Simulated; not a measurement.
**WSe2: Ge on a W site**

What does Ge on a W site do to the electrons of WSe2 (P-6m2 host)? The defect is relaxed in a supercell and its densities are compared with the perfect crystal's.

Computed with an electronic-structure code (DFT PBE, scalar-relativistic, plane waves, PAW, unless a step's input says otherwise).

### 1 The structure to begin with

Symmetry: P-6m2, No. 187, hexagonal system. The conventional cell has a = 3.318 Å, b = 3.318 Å, c = 16.658 Å, α = 90.00°, β = 90.00°, γ = 120.00°. Around W (site symmetry -6m2) lie 6 Se at 2.54 Å. Se (site symmetry 3m) is surrounded by 3 W at 2.54 Å.

As a file:

```
W Se
1.0
    -6.63588   11.49367    0.00000
     6.63588   11.49367    0.00000
     1.65897    2.87342  -16.65814
W Se
16 32
Cartesian
  -3.3179 5.7468 0.0000
  -1.6590 8.6203 0.0000
  -4.9769 8.6203 0.0000
  0.0000 0.0000 0.0000
  1.6590 2.8734 0.0000
  3.3179 5.7468 0.0000
  4.9769 8.6203 0.0000
  -1.6590 2.8734 0.0000
  0.0000 5.7468 0.0000
  1.6590 8.6203 0.0000
  0.0000 11.4937 0.0000
  1.6590 14.3671 0.0000
  -3.3179 11.4937 0.0000
  -1.6590 14.3671 0.0000
  0.0000 17.2405 0.0000
  3.3179 11.4937 0.0000
  -3.3179 13.4093 -14.9959
  0.0000 7.6624 -14.9959
  1.6590 10.5359 -14.9959
  3.3179 13.4093 -14.9959
  -1.6590 10.5359 -14.9959
  0.0000 13.4093 -14.9959
  -1.6590 16.2827 -14.9959
  0.0000 19.1561 -14.9959
  1.6590 22.0295 -14.9959
  1.6590 4.7890 -14.9959
  3.3179 7.6624 -14.9959
  4.9769 10.5359 -14.9959
  6.6359 13.4093 -14.9959
  4.9769 16.2827 -14.9959
  1.6590 16.2827 -14.9959
  3.3179 19.1561 -14.9959
  -4.9769 10.5359 -1.6622
  -1.6590 4.7890 -1.6622
  0.0000 7.6624 -1.6622
  1.6590 10.5359 -1.6622
  -3.3179 7.6624 -1.6622
  -1.6590 10.5359 -1.6622
  -3.3179 13.4093 -1.6622
  -1.6590 16.2827 -1.6622
  0.0000 19.1561 -1.6622
  0.0000 1.9156 -1.6622
  1.6590 4.7890 -1.6622
  3.3179 7.6624 -1.6622
  4.9769 10.5359 -1.6622
  3.3179 13.4093 -1.6622
  0.0000 13.4093 -1.6622
  1.6590 16.2827 -1.6622
```

The runs take a perfect supercell of 48 atoms; the defect goes to fractional position (0.500, 0.000, 0.000).

### 2 The perfect supercell

input.yaml reads:

```yaml
crystal:
  lattice:
    - [-6.635875, 11.493672, 1.0e-06]
    - [6.635876, 11.493672, 2.0e-06]
    - [1.658969, 2.873418, -16.658142]
  atoms:
    - { symbol: W, position: [0.5, 0.0, 0.0] }
    - { symbol: W, position: [0.5, 0.25, 0.0] }
    - { symbol: W, position: [0.75, 0.0, 0.0] }
    - { symbol: W, position: [0.0, 0.0, 0.0] }
    - { symbol: W, position: [0.0, 0.25, 0.0] }
    - { symbol: W, position: [0.0, 0.5, 0.0] }
    - { symbol: W, position: [0.0, 0.75, 0.0] }
    - { symbol: W, position: [0.25, 0.0, 0.0] }
    - { symbol: W, position: [0.25, 0.25, 0.0] }
    - { symbol: W, position: [0.25, 0.5, 0.0] }
    - { symbol: W, position: [0.5, 0.5, 0.0] }
    - { symbol: W, position: [0.5, 0.75, 0.0] }
    - { symbol: W, position: [0.75, 0.25, 0.0] }
    - { symbol: W, position: [0.75, 0.5, 0.0] }
    - { symbol: W, position: [0.75, 0.75, 0.0] }
    - { symbol: W, position: [0.25, 0.75, 0.0] }
    - { symbol: Se, position: [0.833333, 0.10828, 0.900214] }
    - { symbol: Se, position: [0.333333, 0.10828, 0.900214] }
    - { symbol: Se, position: [0.333333, 0.35828, 0.900214] }
    - { symbol: Se, position: [0.333333, 0.60828, 0.900214] }
    - { symbol: Se, position: [0.583333, 0.10828, 0.900214] }
    - { symbol: Se, position: [0.583333, 0.35828, 0.900214] }
    - { symbol: Se, position: [0.833333, 0.35828, 0.900214] }
    - { symbol: Se, position: [0.833333, 0.60828, 0.900214] }
    - { symbol: Se, position: [0.833333, 0.85828, 0.900214] }
    - { symbol: Se, position: [0.083333, 0.10828, 0.900214] }
    - { symbol: Se, position: [0.083333, 0.35828, 0.900214] }
    - { symbol: Se, position: [0.083333, 0.60828, 0.900214] }
    - { symbol: Se, position: [0.083333, 0.85828, 0.900214] }
    - { symbol: Se, position: [0.333333, 0.85828, 0.900214] }
    - { symbol: Se, position: [0.583333, 0.60828, 0.900214] }
    - { symbol: Se, position: [0.583333, 0.85828, 0.900214] }
    - { symbol: Se, position: [0.833333, 0.058387, 0.099786] }
    - { symbol: Se, position: [0.333333, 0.058387, 0.099786] }
    - { symbol: Se, position: [0.333333, 0.308387, 0.099786] }
    - { symbol: Se, position: [0.333333, 0.558387, 0.099786] }
    - { symbol: Se, position: [0.583333, 0.058387, 0.099786] }
    - { symbol: Se, position: [0.583333, 0.308387, 0.099786] }
    - { symbol: Se, position: [0.833333, 0.308387, 0.099786] }
    - { symbol: Se, position: [0.833333, 0.558387, 0.099786] }
    - { symbol: Se, position: [0.833333, 0.808387, 0.099786] }
    - { symbol: Se, position: [0.083333, 0.058387, 0.099786] }
    - { symbol: Se, position: [0.083333, 0.308387, 0.099786] }
    - { symbol: Se, position: [0.083333, 0.558387, 0.099786] }
    - { symbol: Se, position: [0.083333, 0.808387, 0.099786] }
    - { symbol: Se, position: [0.333333, 0.808387, 0.099786] }
    - { symbol: Se, position: [0.583333, 0.558387, 0.099786] }
    - { symbol: Se, position: [0.583333, 0.808387, 0.099786] }
basis:
  ecutwfc: 420
  fft_grid_basis: typed
kpoints:
  mp_grid: { grid: [1, 1, 1] }
hamiltonian:
  xc: pbe
  pseudopotentials: { kind: paw }
scf:
  occupations: { method: gaussian, width: 0.05 }
output:
  forces: true
  stress: false
  eigenvalues: true
  bader: false
  write_density: true
  volumetric_format: npy
```

Command:

```
$ dft run input.yaml --threads 8 --pin off --max-ram 16384MiB --backend cpu --events-out ev --progress --plain --runs-dir out
```

Log, shortened:

```text
Warning: RAYON_NUM_THREADS=8 ignored (pool sized by the plan → 8); use --threads N
[...]
Pseudopotentials: kind: paw
Pseudopotential: W, paw, valence charge 14, recommended cutoff 420 eV (normal), W.paw
Pseudopotential: Se, paw, valence charge 16, recommended cutoff 420 eV (normal), Se.paw
Functional definition: PBE
[...]
Crystal: 48 atoms, lattice volume = 2541.052 Å³
Basis set: ecut = 420 eV, 49711 PW (Γ), exchange–correlation on 180×180×240 points (8 copies of the dense FFT grid, shifted against one another)
Bands: 442, of which v1, the nominal top of the filled ones, is band 368 counted from 1 (367 counted from 0)
Symmetry: 32 space group operations
[...]
SCF iter   8: F=-341195.282671 eV  HF=-341195.282671 eV  |F-HF|=2.42e-8  |Δ(HF+E_count)|=   1.96e-7  Δρ=6.20e-7  dr2=9.41e-9  ethr=1.36e-11  ⟨swp⟩=12.0  Hψ=2197  notcnv=0
[...]
SCF converged after 8 iterations
Free energy (F): -341195.282671 eV
[...]
E sigma→0 (E₀):  -341195.282671 eV
Fermi energy:    2.563874 eV
[...]
--- Forces (eV/Å), atoms counted from 1 ---
  atom   1  W      0.00006075    -0.00003507    -0.00000000
  atom   2  W      0.00006075    -0.00003507    -0.00000000
  atom   3  W      0.00006075    -0.00003507    -0.00000000
  atom   4  W      0.00006075    -0.00003507    -0.00000000
  atom   5  W      0.00006075    -0.00003507    -0.00000000
  atom   6  W      0.00006075    -0.00003507    -0.00000000
  atom   7  W      0.00006075    -0.00003507    -0.00000000
  atom   8  W      0.00006075    -0.00003507    -0.00000000
[...]
--- Band table (eV) ---
[...]
```

Wall time 10 s (8 threads of Arm Neoverse V2, shared host); peak memory 3.3 GiB.

### 3 Relaxing the defect cell

Atoms within 3.2 Å of the site are nudged at random by about 0.03 Å, and the nearest get small starting moments, so that symmetry and spin can break.

input.yaml: that of step 2 with these lines changed.

```diff
@@ -6,3 +6,3 @@
   atoms:
-    - { symbol: W, position: [0.5, 0.0, 0.0] }
+    - { symbol: Ge, position: [0.4975794472, -0.0043518087, 0.0009210053], spin: 0.5 }
     - { symbol: W, position: [0.5, 0.25, 0.0] }
@@ -23,6 +23,6 @@
     - { symbol: Se, position: [0.833333, 0.10828, 0.900214] }
-    - { symbol: Se, position: [0.333333, 0.10828, 0.900214] }
+    - { symbol: Se, position: [0.3315003145, 0.1053653004, 0.9011000942], spin: 0.5 }
     - { symbol: Se, position: [0.333333, 0.35828, 0.900214] }
     - { symbol: Se, position: [0.333333, 0.60828, 0.900214] }
-    - { symbol: Se, position: [0.583333, 0.10828, 0.900214] }
+    - { symbol: Se, position: [0.5831117872, 0.10913745, 0.8966506819], spin: 0.5 }
     - { symbol: Se, position: [0.583333, 0.35828, 0.900214] }
@@ -37,8 +37,8 @@
     - { symbol: Se, position: [0.583333, 0.60828, 0.900214] }
-    - { symbol: Se, position: [0.583333, 0.85828, 0.900214] }
+    - { symbol: Se, position: [0.5865015351, 0.8563520557, 0.899900071], spin: 0.5 }
     - { symbol: Se, position: [0.833333, 0.058387, 0.099786] }
-    - { symbol: Se, position: [0.333333, 0.058387, 0.099786] }
+    - { symbol: Se, position: [0.3314851642, 0.0554619114, 0.0987386657], spin: 0.5 }
     - { symbol: Se, position: [0.333333, 0.308387, 0.099786] }
     - { symbol: Se, position: [0.333333, 0.558387, 0.099786] }
-    - { symbol: Se, position: [0.583333, 0.058387, 0.099786] }
+    - { symbol: Se, position: [0.5821143957, 0.0575809356, 0.0989867956], spin: 0.5 }
     - { symbol: Se, position: [0.583333, 0.308387, 0.099786] }
@@ -53,3 +53,5 @@
     - { symbol: Se, position: [0.583333, 0.558387, 0.099786] }
-    - { symbol: Se, position: [0.583333, 0.808387, 0.099786] }
+    - { symbol: Se, position: [0.5859949573, 0.8069120584, 0.0981034595], spin: 0.5 }
+magnetization:
+  spin_polarized: true
 basis:
@@ -67,5 +69,10 @@
   stress: false
-  eigenvalues: true
+  eigenvalues: false
   bader: false
-  write_density: true
+  write_density: false
   volumetric_format: npy
+  populations: true
+relax:
+  adjacent_minimum: "off"
+  max_steps: 30
+  f_tol: 0.05
```

Command:

```
$ dft run input.yaml --threads 8 --pin off --max-ram 16384MiB --backend cpu --events-out ev --progress --plain --runs-dir out
```

Log:

```text
settings of this run that can trade accuracy for cost: output.eigenvalues: false. Do not mix this run's numbers with those of runs without the same settings; the input reference describes each key
Warning: RAYON_NUM_THREADS=8 ignored (pool sized by the plan → 8); use --threads N
Engine: dft, aarch64-unknown-linux-gnu
Pseudopotentials: kind: paw
Pseudopotential: Ge, paw, valence charge 14, recommended cutoff 420 eV (normal), Ge.paw
Pseudopotential: W, paw, valence charge 14, recommended cutoff 420 eV (normal), W.paw
Pseudopotential: Se, paw, valence charge 16, recommended cutoff 420 eV (normal), Se.paw
Functional definition: PBE
  parameter kappa = 0.804
  parameter beta = 0.06672455060314922
  exchange = pbe_x(kappa = kappa, mu = beta*pi^2/3)
  correlation = pbe_c(beta = beta)
Crystal: 48 atoms, lattice volume = 2541.052 Å³
Basis set: ecut = 420 eV, 49711 PW (Γ), exchange–correlation on 180×180×240 points (8 copies of the dense FFT grid, shifted against one another)
Bands: 444, of which v1, the nominal top of the filled ones, is band 368 counted from 1 (367 counted from 0)
Symmetry: 1 space group operations
Space group: P1 (ITA 1), of the structure as read, at distance tolerance 1.4e-4 Å
Magnetic group: BNS 1.1 (UNI 1), of the structure as read, at distance tolerance 1.4e-4 Å
k-points: 1
Non-local potential: Ge, projectors of the file, l = 0: 2, l = 1: 2, l = 2: 3, l = 3: 1
Non-local potential: W, projectors of the file, l = 0: 3, l = 1: 2, l = 2: 2, l = 3: 1
Non-local potential: Se, projectors of the file, l = 0: 2, l = 1: 2, l = 2: 3, l = 3: 1
PAW form: soft (Blöchl's): semilocal exchange-correlation on the pseudo side does not see the compensation charge
PAW one-centre angular grid: Ge, 590 points (default); XC on 64 Gauss nodes
PAW one-centre angular grid: W, 590 points (default); XC on 64 Gauss nodes
PAW one-centre angular grid: Se, 590 points (default); XC on 64 Gauss nodes
Initial density: superposition of atomic densities (neutral atoms: chi_scale 0, normalization atom)
Starting moments: Σ|m| = 3.5 μB on 7 of 48 sites
Initial wavefunctions: pseudopotential atomic-orbital guess
Functional: x = pbe(κ = 0.804, μ = 0.2195149727645171), c = pbe(β = 0.06672455060314922)
iter 1 solved again at ethr=2.45e-3 eV; its pass at ethr=3.10e-3 eV (dr2=1.80e1 eV) is discarded
SCF iter   1: F=—  HF=-335101.404261 eV  |F-HF|=—  |Δ(HF+E_count)|=         —  Δρ=1.04e-2 (↑1.04e-2 ↓1.04e-2)  dr2=1.81e1  dr2_m=1.45e-1  M=1.988 μB ∫|m|=2.187 μB  β_m=0.30  ethr=2.45e-3  ⟨swp⟩=4.0  Hψ=4501  notcnv=0
Mixer restart at iter 1: flushing history
preconditioner: auto → Resta (q_TF=auto, 2.219 Å⁻¹)  ε∞=3.0  [insulator: Δε(μ)=0.081 eV  Ē_g=8.897 eV  σ=0.050 eV  W_gap=0.75  n_scr=468 (ndim 8)  ℏωp=12.5 eV  f_vac=0.594  D(μ)=15.34/eV (n_scr^D=46)  ε∞_Penn≈3.0  vacuum switching on, ρ_ref=5.7e-3 e/Å³]
spin=Collinear: Resta preconditioning applied to the charge; magnetization (m = ρ↑ − ρ↓) channel mixes plain (no charge-response kernel on spin).
SCF iter   2: F=—  HF=-335099.302351 eV  |F-HF|=—  |Δ(HF+E_count)|=    2.10e0  Δρ=7.78e-3 (↑7.27e-3 ↓7.78e-3)  dr2=6.75e0  dr2_m=9.86e-2  M=1.964 μB ∫|m|=2.149 μB  β_m=0.54  ethr=2.45e-3  ⟨swp⟩=3.0  Hψ=1179  notcnv=0
SCF iter   3: F=—  HF=-335100.186961 eV  |F-HF|=—  |Δ(HF+E_count)|=   8.85e-1  Δρ=2.96e-3 (↑2.69e-3 ↓2.96e-3)  dr2=1.72e0  dr2_m=2.46e-2  M=1.999 μB ∫|m|=2.153 μB  β_m=0.53  ethr=9.17e-4  ⟨swp⟩=3.0  Hψ=1428  notcnv=0  defer=141
SCF iter   4: F=—  HF=-335100.391481 eV  |F-HF|=—  |Δ(HF+E_count)|=   2.05e-1  Δρ=3.88e-3 (↑1.99e-3 ↓3.88e-3)  dr2=3.50e0  dr2_m=4.07e-2  M=1.967 μB ∫|m|=2.134 μB  β_m=0.42  ethr=2.34e-4  ⟨swp⟩=3.5  Hψ=1125  notcnv=0  defer=141
SCF iter   5: F=—  HF=-335100.243018 eV  |F-HF|=—  |Δ(HF+E_count)|=   1.48e-1  Δρ=1.44e-3 (↑1.05e-3 ↓1.44e-3)  dr2=4.17e-1  dr2_m=4.55e-3  M=2.000 μB ∫|m|=2.163 μB  β_m=0.38  ethr=2.34e-4  ⟨swp⟩=3.0  Hψ=954  notcnv=0  defer=141
[... 117 lines left out ...]
    - { symbol: Se, position: [0.333798402203383, 0.3569614931062044, 0.9006403575852747] }
    - { symbol: Se, position: [0.3327994119699288, 0.6085215006268984, 0.8989209086362907] }
    - { symbol: Se, position: [0.5873579082210563, 0.11147487315458052, 0.9018616177544143] }
    - { symbol: Se, position: [0.584946641625747, 0.361327379658668, 0.8973773493128474] }
    - { symbol: Se, position: [0.8333400421669935, 0.35822657839697775, 0.8992906574545787] }
    - { symbol: Se, position: [0.8357722243202633, 0.6046220283459197, 0.8974213750664962] }
    - { symbol: Se, position: [0.8324060127613364, 0.8582861000284703, 0.9006408633399147] }
    - { symbol: Se, position: [0.07922181877797527, 0.11012056940788637, 0.8974053436084265] }
    - { symbol: Se, position: [0.0791683835136211, 0.3611733534081506, 0.8974159248636912] }
    - { symbol: Se, position: [0.08349238594011255, 0.6084894352012626, 0.8989701106652397] }
    - { symbol: Se, position: [0.08354981220346858, 0.8577346367408415, 0.8989720332464288] }
    - { symbol: Se, position: [0.3336028563266896, 0.8582083239062493, 0.9006145486710895] }
    - { symbol: Se, position: [0.5847913098145732, 0.6046038945457843, 0.8974439740142461] }
    - { symbol: Se, position: [0.5868565915219112, 0.8500856053360762, 0.901885890237203] }
    - { symbol: Se, position: [0.8359373433782931, 0.05897072495586192, 0.10237844923532935] }
    - { symbol: Se, position: [0.32552605896241016, 0.06234627735109499, 0.09793932222655816] }
    - { symbol: Se, position: [0.3338442475334069, 0.307334674107217, 0.09911954086858965] }
    - { symbol: Se, position: [0.3328364324850782, 0.5580019125038654, 0.1008665258503575] }
    - { symbol: Se, position: [0.5873487375147336, 0.06241516607346215, 0.09790151523425346] }
    - { symbol: Se, position: [0.5849501370824173, 0.31001453786932337, 0.10235029681436268] }
    - { symbol: Se, position: [0.8333056393428224, 0.30793183767634336, 0.10043106646608065] }
    - { symbol: Se, position: [0.8357640522010978, 0.5534071932561355, 0.10233937627043477] }
    - { symbol: Se, position: [0.8324210090226013, 0.8086898065011519, 0.09912233834893704] }
    - { symbol: Se, position: [0.07924674505141589, 0.05887501560317074, 0.10236092057700515] }
    - { symbol: Se, position: [0.07918615487116029, 0.30993279714003774, 0.102351011312481] }
    - { symbol: Se, position: [0.08349042075169469, 0.558029329538858, 0.10079410556386492] }
    - { symbol: Se, position: [0.08352408834719027, 0.807302074701297, 0.1008097795848855] }
    - { symbol: Se, position: [0.3336399397585385, 0.8085829521368371, 0.0991634618069767] }
    - { symbol: Se, position: [0.584791958263967, 0.553411011766149, 0.10231110894111294] }
    - { symbol: Se, position: [0.5869612585866995, 0.8009973790193947, 0.09792338577583781] }
--- Löwdin populations: 48 sites ---
  site symbol       q [e]    m [muB]
     0     Ge     13.7573    -0.0289
     1      W     13.5670     0.2772
     2      W     13.5681     0.2715
     3      W     13.6204     0.0037
     4      W     13.6111     0.0176
     5      W     13.6198     0.0047
     6      W     13.5998     0.0095
     7      W     13.5693     0.2633
     8      W     13.5666     0.2807
     9      W     13.5996     0.0099
    10      W     13.6201     0.0040
    11      W     13.5690     0.2648
    12      W     13.6113     0.0162
    13      W     13.6109     0.0184
    14      W     13.5672     0.2769
    15      W     13.6003     0.0079
    16     Se     16.0760     0.0029
    17     Se     16.1305     0.0253
    18     Se     16.1024     0.0019
    19     Se     16.0987     0.0091
    20     Se     16.1308     0.0248
    21     Se     16.0762     0.0030
    22     Se     16.0863    -0.0040
    23     Se     16.0764     0.0029
    24     Se     16.1020     0.0020
    25     Se     16.0764     0.0027
    26     Se     16.0763     0.0030
    27     Se     16.0987     0.0097
    28     Se     16.0992     0.0089
    29     Se     16.1015     0.0021
    30     Se     16.0766     0.0028
    31     Se     16.1306     0.0257
    32     Se     16.0760     0.0029
    33     Se     16.1306     0.0252
    34     Se     16.1025     0.0019
    35     Se     16.0987     0.0091
    36     Se     16.1307     0.0242
    37     Se     16.0762     0.0030
    38     Se     16.0861    -0.0040
    39     Se     16.0765     0.0029
    40     Se     16.1021     0.0019
    41     Se     16.0763     0.0027
    42     Se     16.0763     0.0030
    43     Se     16.0986     0.0097
    44     Se     16.0992     0.0089
    45     Se     16.1016     0.0021
    46     Se     16.0765     0.0028
    47     Se     16.1309     0.0254
  spilling = 0.004436 (of n_electrons = 736.000000)
settings of this run that can trade accuracy for cost: output.eigenvalues: false. Do not mix this run's numbers with those of runs without the same settings; the input reference describes each key
```

It took 2.8 min on 8 threads of Arm Neoverse V2, shared host; peak memory 5.8 GiB.

```
step  energy from step 1 (eV)  largest force component (eV/Å)
   1                    0.000                           1.528
   2                   -0.408                           0.939
   3                   -0.615                           0.181
   4                   -0.635                           0.029
```

(Part 1 of 4 ends here.)
